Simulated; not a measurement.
# InGaN₂: slide and opening across a plane

How does the energy of InGaN2 (P3m1, No. 156; 8 atoms in the cell) change over two coordinates at once? A grid of runs gives the map.

Method: DFT PBE, scalar-relativistic, plane waves, PAW.

2 further runs of the same task are left out: 2 set aside as unsound or not needed. Runs told in other sessions of the task aren't counted.

## 1. The structure to begin with

It takes space group P3m1 (No. 156, trigonal). Conventional cell: a = 3.396 Å, b = 3.396 Å, c = 5.561 Å, α = 90.00°, β = 90.00°, γ = 120.00°. Around In (site symmetry 3m) lie 4 N at 2.13 to 2.20 Å. Ga (site symmetry 3m) has 4 N at 1.95 to 2.05 Å in its first shell of neighbours. N (site symmetry 3m) has 1 Ga at 1.95 Å and 3 In at 2.13 Å in its first shell of neighbours. Around N (site symmetry 3m) lie 3 Ga at 2.05 Å and 1 In at 2.20 Å.

As a file:

```
CELL_PARAMETERS angstrom
3.39640 0.00000 0.00000
-1.69820 2.94137 0.00000
0.00000 0.00000 5.56106
ATOMIC_POSITIONS crystal
In 0.00000 0.00000 0.99776
Ga 0.66667 0.33333 0.49552
N 0.66667 0.33333 0.14556
N 0.00000 0.00000 0.60276
```

It goes back to an entry of the Materials Project, which need not be the stable form.

This cell was relaxed beforehand with the same method: volume 13.89 Å³/atom, gap on the mesh 0.22 eV.

## 2. The zero of the map: the relaxed cell repeated 2 times

The input, input.yaml:

```yaml
crystal:
  lattice:
    - [-3.396401974, 0.0, 0.0]
    - [-1.698200987, -2.941370391, 0.0]
    - [0.0, 0.0, 11.1221139203]
  atoms:
    - { symbol: In, position: [0.0, 0.0, 0.4988781547] }
    - { symbol: In, position: [0.0, 0.0, 0.9988781547] }
    - { symbol: Ga, position: [0.6666666667, 0.6666666667, 0.247759561] }
    - { symbol: Ga, position: [0.6666666667, 0.6666666667, 0.747759561] }
    - { symbol: "N", position: [0.6666666667, 0.6666666667, 0.0727794138] }
    - { symbol: "N", position: [0.6666666667, 0.6666666667, 0.5727794138] }
    - { symbol: "N", position: [0.0, 0.0, 0.3013823704] }
    - { symbol: "N", position: [0.0, 0.0, 0.8013823704] }
basis:
  ecutwfc: 520.0
kpoints:
  mp_grid: { grid: [11, 11, 3] }
hamiltonian:
  xc: pbe
  pseudopotentials: { kind: paw, paw: { folder: soft_1 } }
scf:
  occupations: { method: gaussian, width: 0.03 }
output:
  forces: true
  stress: true
  eigenvalues: true
  write_density: true
  write_potential: true
  elf: true
  volumetric_format: npy
```

Run with:

```bash
$ dft run input.yaml --threads 2 --pin off --max-ram 4096MiB --backend cpu --events-out ev --progress --plain --runs-dir out
```

Output (excerpt; [...] marks lines left out):

```text
[...]
SCF converged after 9 iterations
Free energy (F): -20298.642644 eV
[...]
E sigma→0 (E₀):  -20298.642644 eV
Fermi energy:    9.391544 eV
[...]
--- Forces (eV/Å), atoms counted from 1 ---
  atom   1  In     0.00000000    -0.00000000     0.00427120
  atom   2  In    -0.00000000    -0.00000000     0.00427120
  atom   3  Ga     0.00000000    -0.00000000     0.00228070
  atom   4  Ga    -0.00000000    -0.00000000     0.00228070
  atom   5  N      0.00000000    -0.00000000    -0.00328442
  atom   6  N      0.00000000    -0.00000000    -0.00328442
  atom   7  N     -0.00000000    -0.00000000    -0.00326248
  atom   8  N      0.00000000    -0.00000000    -0.00326248
[...]
--- Stress (GPa, compression-positive) ---
       -0.014611       0.000000       0.000000
       -0.000000      -0.014611      -0.000000
       -0.000000      -0.000000       0.015329
  P = ⅓ Tr σ = -0.0046 GPa (-0.046 kbar)
--- Band table (eV; the first three rows and the last of 42) ---
[...]
```

Run time: 37 s. Hardware: 2 threads of Arm Neoverse N1, shared host; peak memory 0.52 GiB.

Density in a lattice plane of the grid's cell (edges 3.40 and 11.12 Å, at 0.667 of the third edge), which holds Ga and N.

Ten even steps from '0' (0.05 e/Å³) to '9' (35.86 e/Å³):
```
00000000
00000000
00000000
00000000
00000950
00000000
00000000
00000000
00000000
00000000
00000000
00000000
00000000
00000000
00000950
00000000
00000000
00000000
00000000
00000000
```
Columns run along the first of these edges and rows up along the second, over one cell in 8 and 20 even steps from the bottom left corner. Atoms in the plane (fractional): Ga at (0.67, 0.25), Ga at (0.67, 0.75), N at (0.67, 0.07), N at (0.67, 0.57).

ELF in the same plane.

Ten even steps from ' ' (0.02) to '@' (0.80):
```
..::::....::::..
..::::..        
==++++--::....::
++####==::....::
--++++::..    ..
........::....::
..    --**%%##++
==....**@@**##@@
--....**@@++##@@
::::::::##%%%%++
..::::....::::..
..::::..        
==++++--::....::
++####==::....::
--++++::..    ..
........::....::
..    --**%%##++
==....**@@**##@@
--....**@@++##@@
::::::::##%%%%++
```
Columns run along the first of these edges and rows up along the second, over one cell in 8 and 20 even steps from the bottom left corner. Atoms in the plane (fractional): Ga at (0.67, 0.25), Ga at (0.67, 0.75), N at (0.67, 0.07), N at (0.67, 0.57).

Both are smooth fields of the valence electrons: close to the nuclei they are not physical.

The highest ELF values outside the cores: 0.85 on the N–Ga line, 0.7 Å from N; 0.84 in the shell around N, 0.6 Å from N.

## 3. Variant: n_extra_bands 4, scf.algorithm direct_min, lower_state_search standard

Changes to input.yaml since step 2:

```diff
@@ -23,9 +23,8 @@
   occupations: { method: gaussian, width: 0.03 }
+  n_extra_bands: 4
+  algorithm: direct_min
+  lower_state_search: standard
 output:
   forces: true
+  eigenvalues: true
   stress: true
-  eigenvalues: true
-  write_density: true
-  write_potential: true
-  elf: true
-  volumetric_format: npy
```

Run with:

```bash
$ dft run input.yaml --threads 2 --pin off --max-ram 4096MiB --backend cpu --events-out ev --progress --plain --runs-dir out
```

Output (excerpt; [...] marks lines left out):

```text
Warning: RAYON_NUM_THREADS=2 ignored (pool sized by the plan → 2); use --threads N
scf.n_extra_bands = 4 over 36 filled bands (N_el = 72.0): the run solves 40 bands
[...]
Pseudopotentials: kind: paw
Pseudopotential: In, paw, valence charge 13, recommended cutoff 420 eV (normal), <dir>
Pseudopotential: Ga, paw, valence charge 13, recommended cutoff 420 eV (normal), <dir>
Pseudopotential: N, paw, valence charge 5, recommended cutoff 420 eV (normal), <dir>
Functional definition: PBE
[...]
Crystal: 8 atoms, lattice volume = 111.111 Å³
Basis set: ecut = 520 eV, 3041 PW (Γ), exchange–correlation on 54×54×180 points (8 copies of the dense FFT grid, shifted against one another)
Bands: 40, of which v1, the nominal top of the filled ones, is band 36 counted from 1 (35 counted from 0)
Symmetry: 12 space group operations
Space group: P3m1 (ITA 156), of the structure as read, at distance tolerance 4.8e-5 Å
[...]
Stability not checked: this state was not tested for a lower state beside it, because a direct minimisation reached the state, and no test of it is asked (direct_minimisation; see scf.lower_state_search)
Free energy (F): -20298.642644 eV
[...]
E sigma→0 (E₀):  -20298.642644 eV
Fermi energy:    9.391507 eV
[...]
--- Forces (eV/Å), atoms counted from 1 ---
  atom   1  In     0.00000000    -0.00000000     0.00426298
  atom   2  In     0.00000000    -0.00000000     0.00426298
  atom   3  Ga     0.00000000    -0.00000000     0.00221308
  atom   4  Ga     0.00000000    -0.00000000     0.00221308
  atom   5  N     -0.00000000    -0.00000000    -0.00327511
  atom   6  N      0.00000000    -0.00000000    -0.00327511
  atom   7  N     -0.00000000    -0.00000000    -0.00322638
  atom   8  N      0.00000000    -0.00000000    -0.00322638
[...]
--- Stress (GPa, compression-positive) ---
       -0.014727      -0.000000      -0.000000
       -0.000000      -0.014727      -0.000000
        0.000000      -0.000000       0.015302
  P = ⅓ Tr σ = -0.0047 GPa (-0.047 kbar)
--- Band table (eV; the first three rows and the last of 42) ---
[...]
```

Wall time 1.7 min (2 threads of Arm Neoverse N1, shared host); peak memory 0.75 GiB.

```tsv
run	ending	energy change	pressure (GPa)	gap (eV)	force (eV/Å)	cycles	time
step 2	converged	0	0.0	0.22	0.00	9	37 s
variant	converged	0.0 meV/atom	0.0	0.22	0.00	9	1.7 min
```

The changed input (band count, solver and search for lower states) leaves the energy the same to the digits printed.

## 4. Plan of the scan

Rigid slide and opening across a plane, one cut a cell; the plane is (0 0 1) of the conventional cell, and the faces at the cut hold N and In.

First coordinate, slide along a1 + 0 a2 (3.396 Å): 6 values from 0.000 to 0.833, periodic. Second coordinate, opening across the cut: 5 values from −0.25 to 2.20 Å.

Nothing else is relaxed (rigid halves). Energies count from the perfect crystal. Points are written as (first, second).

Of the runs on the grid, 8 are shown in the steps below; the others differ only in the two coordinates.

## 5. Point (0.000, −0.25 Å)

The input, input.yaml:

```yaml
crystal:
  lattice:
    - [-3.396401974, 0.0, 0.0]
    - [-1.698200987, -2.941370391, 0.0]
    - [0.0, 0.0, 10.8721139203]
  atoms:
    - { symbol: In, position: [0.0, 0.0, 0.1009983699] }
    - { symbol: In, position: [0.0, 0.0, 0.612495674] }
    - { symbol: Ga, position: [0.6666666667, 0.6666666667, 0.8671000108] }
    - { symbol: Ga, position: [0.6666666667, 0.6666666667, 0.3556027067] }
    - { symbol: "N", position: [0.6666666667, 0.6666666667, 0.6880962636] }
    - { symbol: "N", position: [0.6666666667, 0.6666666667, 0.1765989595] }
    - { symbol: "N", position: [0.0, 0.0, 0.9219558557] }
    - { symbol: "N", position: [0.0, 0.0, 0.4104585516] }
basis:
  ecutwfc: 520.0
kpoints:
  mp_grid: { grid: [11, 11, 3] }
hamiltonian:
  xc: pbe
  pseudopotentials: { kind: paw, paw: { folder: soft_1 } }
scf:
  occupations: { method: gaussian, width: 0.03 }
output:
  forces: true
  stress: true
  eigenvalues: true
```

Run with:

```bash
$ dft run input.yaml --threads 2 --pin off --max-ram 4096MiB --backend cpu --events-out ev --progress --plain --runs-dir out
```

Output (excerpt; [...] marks lines left out):

```text
Warning: RAYON_NUM_THREADS=2 ignored (pool sized by the plan → 2); use --threads N
[...]
[... 5 set-up lines as earlier in the session ...]
[...]
Crystal: 8 atoms, lattice volume = 108.613 Å³
Basis set: ecut = 520 eV, 2957 PW (Γ), exchange–correlation on 54×54×162 points (8 copies of the dense FFT grid, shifted against one another)
Bands: 44, of which v1, the nominal top of the filled ones, is band 36 counted from 1 (35 counted from 0)
Symmetry: 6 space group operations
[... 1 set-up line as earlier in the session ...]
k-points: 42 of 363 (time reversal used)
[...]
SCF converged after 10 iterations
Free energy (F): -20298.186946 eV
[...]
E sigma→0 (E₀):  -20298.186943 eV
Entropy (-TS):   -0.000006 eV (-0.001 meV/atom)
Fermi energy:    9.845833 eV
[...]
--- Forces (eV/Å), atoms counted from 1 ---
  atom   1  In     0.00000000     0.00000000     4.17050893
  atom   2  In     0.00000000     0.00000000    -0.19612965
  atom   3  Ga    -0.00000000     0.00000000    -0.80798879
  atom   4  Ga    -0.00000000     0.00000000    -0.19769118
  atom   5  N      0.00000000     0.00000000     0.22856249
  atom   6  N      0.00000000     0.00000000     0.32739619
  atom   7  N     -0.00000000     0.00000000    -3.70093467
  atom   8  N      0.00000000     0.00000000     0.17629398
[...]
--- Stress (GPa, compression-positive) ---
        0.826963       0.000000       0.000000
        0.000000       0.826963       0.000000
        0.000000       0.000000      12.881008
  P = ⅓ Tr σ = 4.8450 GPa (48.450 kbar)
--- Band table (eV; the first three rows and the last of 42) ---
[...]
```

It took 32 s on 2 threads of Arm Neoverse N1, shared host; peak memory 0.5 GiB.

On the map this point reads 46 meV/Å².

## 6. Point (0.000, 2.20 Å)

The input, input.yaml:

```yaml
crystal:
  lattice:
    - [-3.396401974, 0.0, 0.0]
    - [-1.698200987, -2.941370391, 0.0]
    - [0.0, 0.0, 13.3221139203]
  atoms:
    - { symbol: In, position: [0.0, 0.0, 0.0824242902] }
    - { symbol: In, position: [0.0, 0.0, 0.4998548116] }
    - { symbol: Ga, position: [0.6666666667, 0.6666666667, 0.707636202] }
    - { symbol: Ga, position: [0.6666666667, 0.6666666667, 0.2902056806] }
    - { symbol: "N", position: [0.6666666667, 0.6666666667, 0.5615520938] }
    - { symbol: "N", position: [0.6666666667, 0.6666666667, 0.1441215724] }
    - { symbol: "N", position: [0.0, 0.0, 0.7524037966] }
    - { symbol: "N", position: [0.0, 0.0, 0.3349732752] }
basis:
  ecutwfc: 520.0
kpoints:
  mp_grid: { grid: [11, 11, 3] }
hamiltonian:
  xc: pbe
  pseudopotentials: { kind: paw, paw: { folder: soft_1 } }
scf:
  occupations: { method: gaussian, width: 0.03 }
output:
  forces: true
  stress: true
  eigenvalues: true
```

Run with:

```bash
$ dft run input.yaml --threads 2 --pin off --max-ram 4096MiB --backend cpu --events-out ev --progress --plain --runs-dir out
```

Output (excerpt; [...] marks lines left out):

```text
[...]
SCF converged after 11 iterations
Free energy (F): -20296.175057 eV
[...]
E sigma→0 (E₀):  -20296.174579 eV
Entropy (-TS):   -0.000957 eV (-0.120 meV/atom)
Fermi energy:    7.332548 eV
[...]
--- Forces (eV/Å), atoms counted from 1 ---
  atom   1  In    -0.00000000    -0.00000000    -0.35160511
  atom   2  In     0.00000000    -0.00000000     0.59205114
  atom   3  Ga     0.00000000    -0.00000000     1.88269145
  atom   4  Ga     0.00000000    -0.00000000     0.72811276
  atom   5  N     -0.00000000     0.00000000    -0.78445493
  atom   6  N     -0.00000000     0.00000000    -0.48606012
  atom   7  N     -0.00000000    -0.00000000    -1.02340000
  atom   8  N     -0.00000000    -0.00000000    -0.55741666
[...]
--- Stress (GPa, compression-positive) ---
       -1.090798       0.000000       0.000000
       -0.000000      -1.090798      -0.000000
        0.000000      -0.000000      -0.727942
  P = ⅓ Tr σ = -0.9698 GPa (-9.698 kbar)
--- Band table (eV; the first three rows and the last of 42) ---
[...]
```

Run time: 39 s. Hardware: 2 threads of Arm Neoverse N1, shared host; peak memory 0.56 GiB.

That is 247 meV/Å² from the zero.

## 7. Changing settings: occupations.method tetrahedron_uncorrected, ecutwfc left out, width left out

Changes to input.yaml since step 6:

```diff
@@ -14,4 +14,2 @@
     - { symbol: "N", position: [0.0, 0.0, 0.3349732752] }
-basis:
-  ecutwfc: 520.0
 kpoints:
@@ -22,6 +20,6 @@
 scf:
-  occupations: { method: gaussian, width: 0.03 }
+  occupations: { method: tetrahedron_uncorrected }
 output:
   forces: true
+  eigenvalues: true
   stress: true
-  eigenvalues: true
```

Run with:

```bash
$ dft run input.yaml --threads 2 --pin off --max-ram 4096MiB --backend cpu --events-out ev --progress --plain --runs-dir out
```

Output (excerpt; [...] marks lines left out):

```text
Warning: RAYON_NUM_THREADS=2 ignored (pool sized by the plan → 2); use --threads N
[...]
[... 5 set-up lines as earlier in the session ...]
[...]
Crystal: 8 atoms, lattice volume = 133.089 Å³
Basis set: ecut = 420 eV, 2613 PW (Γ), exchange–correlation on 48×48×180 points (8 copies of the dense FFT grid, shifted against one another)
Bands: 44, of which v1, the nominal top of the filled ones, is band 36 counted from 1 (35 counted from 0)
[... 1 set-up line as earlier in the session ...]
Space group: P3m1 (ITA 156), of the structure as read, at distance tolerance 5.1e-5 Å
k-points: 42 of 363 (time reversal used)
[...]
SCF converged after 18 iterations
Free energy (F): -20296.154872 eV
[...]
E sigma→0 (E₀):  -20296.154872 eV
Entropy (-TS):   -0.000119 eV (-0.015 meV/atom)
Fermi energy:    7.318311 eV
[...]
--- Forces (eV/Å), atoms counted from 1 ---
  atom   1  In     0.00000000    -0.00000000    -0.35379150
  atom   2  In     0.00000000    -0.00000000     0.58259927
  atom   3  Ga     0.00000000    -0.00000000     1.87520632
  atom   4  Ga     0.00000000    -0.00000000     0.72124276
  atom   5  N     -0.00000000     0.00000000    -0.77473481
  atom   6  N     -0.00000000     0.00000000    -0.48195220
  atom   7  N     -0.00000000    -0.00000000    -1.01968544
  atom   8  N     -0.00000000    -0.00000000    -0.54878943
[...]
--- Stress (GPa, compression-positive) ---
       -1.071363      -0.000000       0.000000
       -0.000000      -1.071363      -0.000000
        0.000000      -0.000000      -0.765708
  P = ⅓ Tr σ = -0.9695 GPa (-9.695 kbar)
--- Band table (eV; the first three rows and the last of 42) ---
[...]
```

It took 34 s on 2 threads of Arm Neoverse N1, shared host; peak memory 0.46 GiB.

```tsv
run	ending	energy change	pressure (GPa)	gap (eV)	force (eV/Å)	cycles	time
step 6	converged	0	-1.0	0.00	1.88	11	39 s
variant	converged	+2.5 meV/atom (σ→0)	-1.0	0.00	1.88	18	34 s
```

Changing the smearing and cutoff moves the energy by +2.5 meV/atom (σ→0 values). More than one kind of setting changed, and this run alone doesn't tell their shares apart.

## 8. Point (0.000, 0.40 Å)

The input, input.yaml:

```yaml
crystal:
  lattice:
    - [-3.396401974, 0.0, 0.0]
    - [-1.698200987, -2.941370391, 0.0]
    - [0.0, 0.0, 11.5221139203]
  atoms:
    - { symbol: In, position: [0.0, 0.0, 0.0953007227] }
    - { symbol: In, position: [0.0, 0.0, 0.5779427968] }
    - { symbol: Ga, position: [0.6666666667, 0.6666666667, 0.818184073] }
    - { symbol: Ga, position: [0.6666666667, 0.6666666667, 0.335541999] }
    - { symbol: "N", position: [0.6666666667, 0.6666666667, 0.6492785107] }
    - { symbol: "N", position: [0.6666666667, 0.6666666667, 0.1666364366] }
    - { symbol: "N", position: [0.0, 0.0, 0.8699453209] }
    - { symbol: "N", position: [0.0, 0.0, 0.3873032469] }
basis:
  ecutwfc: 520.0
kpoints:
  mp_grid: { grid: [11, 11, 3] }
hamiltonian:
  xc: pbe
  pseudopotentials: { kind: paw, paw: { folder: soft_1 } }
scf:
  occupations: { method: gaussian, width: 0.03 }
output:
  forces: true
  stress: true
  eigenvalues: true
```

Run with:

```bash
$ dft run input.yaml --threads 2 --pin off --max-ram 4096MiB --backend cpu --events-out ev --progress --plain --runs-dir out
```

Output (excerpt; [...] marks lines left out):

```text
Warning: RAYON_NUM_THREADS=2 ignored (pool sized by the plan → 2); use --threads N
[...]
[... 5 set-up lines as earlier in the session ...]
[...]
Crystal: 8 atoms, lattice volume = 115.107 Å³
Basis set: ecut = 520 eV, 3091 PW (Γ), exchange–correlation on 54×54×180 points (8 copies of the dense FFT grid, shifted against one another)
Bands: 44, of which v1, the nominal top of the filled ones, is band 36 counted from 1 (35 counted from 0)
[... 1 set-up line as earlier in the session ...]
Space group: P3m1 (ITA 156), of the structure as read, at distance tolerance 4.9e-5 Å
k-points: 42 of 363 (time reversal used)
[...]
SCF converged after 10 iterations
Free energy (F): -20298.187666 eV
[...]
E sigma→0 (E₀):  -20298.187580 eV
Entropy (-TS):   -0.000172 eV (-0.022 meV/atom)
Fermi energy:    8.926672 eV
[...]
--- Forces (eV/Å), atoms counted from 1 ---
  atom   1  In    -0.00000000     0.00000000    -1.53284892
  atom   2  In     0.00000000     0.00000000     0.28107580
  atom   3  Ga     0.00000000     0.00000000     0.92353853
  atom   4  Ga     0.00000000     0.00000000     0.30700878
  atom   5  N     -0.00000000     0.00000000    -0.34694400
  atom   6  N     -0.00000000     0.00000000    -0.34041348
  atom   7  N      0.00000000     0.00000000     0.97421730
  atom   8  N      0.00000000     0.00000000    -0.26562469
[...]
--- Stress (GPa, compression-positive) ---
       -0.567082      -0.000000       0.000000
       -0.000000      -0.567082       0.000000
        0.000000       0.000000      -5.894445
  P = ⅓ Tr σ = -2.3429 GPa (-23.429 kbar)
--- Band table (eV; the first three rows and the last of 42) ---
[...]
```

Wall time 33 s (2 threads of Arm Neoverse N1, shared host); peak memory 0.51 GiB.

On the map this point reads 46 meV/Å².

## 9. Point (0.500, 2.20 Å)

The input, input.yaml:

```yaml
crystal:
  lattice:
    - [-3.396401974, 0.0, 0.0]
    - [-1.698200987, -2.941370391, 0.0]
    - [-1.698200987, 0.0, 13.3221139203]
  atoms:
    - { symbol: In, position: [-0.0412121451, 0.0, 0.0824242902] }
    - { symbol: In, position: [-0.2499274058, 0.0, 0.4998548116] }
    - { symbol: Ga, position: [0.3128485657, 0.6666666667, 0.707636202] }
    - { symbol: Ga, position: [0.5215638264, 0.6666666667, 0.2902056806] }
    - { symbol: "N", position: [0.3858906197, 0.6666666667, 0.5615520938] }
    - { symbol: "N", position: [0.5946058805, 0.6666666667, 0.1441215724] }
    - { symbol: "N", position: [-0.3762018983, 0.0, 0.7524037966] }
    - { symbol: "N", position: [-0.1674866376, 0.0, 0.3349732752] }
basis:
  ecutwfc: 520.0
kpoints:
  mp_grid: { grid: [11, 11, 3] }
hamiltonian:
  xc: pbe
  pseudopotentials: { kind: paw, paw: { folder: soft_1 } }
scf:
  occupations: { method: gaussian, width: 0.03 }
output:
  forces: true
  stress: true
  eigenvalues: true
```

Run with:

```bash
$ dft run input.yaml --threads 2 --pin off --max-ram 4096MiB --backend cpu --events-out ev --progress --plain --runs-dir out
```

Output (excerpt; [...] marks lines left out):

```text
Warning: crystal.symmetry: narrowed to the stabiliser of the k-point mesh — unitary ops 2 → 1; excluded 1 operation that carries a point of the 11×11×3 mesh (shift [0, 0, 0]) off the mesh (the run samples exactly the mesh kpoints.mp_grid names, as under crystal.symmetry.detect: false, and [...]
Warning: RAYON_NUM_THREADS=2 ignored (pool sized by the plan → 2); use --threads N
[...]
[... 5 set-up lines as earlier in the session ...]
[...]
Crystal: 8 atoms, lattice volume = 133.089 Å³
Basis set: ecut = 520 eV, 3617 PW (Γ), exchange–correlation on 54×54×200 points (8 copies of the dense FFT grid, shifted against one another)
Bands: 44, of which v1, the nominal top of the filled ones, is band 36 counted from 1 (35 counted from 0)
Symmetry: 1 space group operations
[...]
SCF iter  15: F=-20296.138129 eV  HF=-20296.138129 eV  |F-HF|=5.54e-9  |Δ(HF+E_count)|=   8.76e-9  Δρ=2.25e-6  dr2=1.30e-8  ethr=1.39e-10  ⟨swp⟩=12.4  Hψ=36422  notcnv=0
[...]
SCF converged after 15 iterations
Free energy (F): -20296.138129 eV
[...]
E sigma→0 (E₀):  -20296.137206 eV
Entropy (-TS):   -0.001846 eV (-0.231 meV/atom)
Fermi energy:    7.344112 eV
[...]
--- Forces (eV/Å), atoms counted from 1 ---
  atom   1  In     0.00017953    -0.00745104    -0.26848053
  atom   2  In     0.00011571     0.00097610     0.59304289
  atom   3  Ga    -0.00071914     0.00223523     1.85831055
  atom   4  Ga    -0.00041297     0.00246267     0.74454892
  atom   5  N      0.00060808    -0.00121444    -0.78452642
  atom   6  N     -0.00031010     0.00501113    -0.49530404
  atom   7  N     -0.00015146    -0.00416452    -1.08377887
  atom   8  N      0.00069333     0.00214507    -0.56378101
[...]
--- Stress (GPa, compression-positive) ---
       -1.309074       0.002314      -0.001717
        0.002314      -1.119951       0.028482
       -0.001717       0.028482      -0.244653
  P = ⅓ Tr σ = -0.8912 GPa (-8.912 kbar)
--- Band table (eV; the first three rows and the last of 182) ---
[...]
```

It took 3.2 min on 2 threads of Arm Neoverse N1, shared host; peak memory 1.1 GiB.

That is 251 meV/Å² from the zero.

(Part 1 of 2 ends here.)
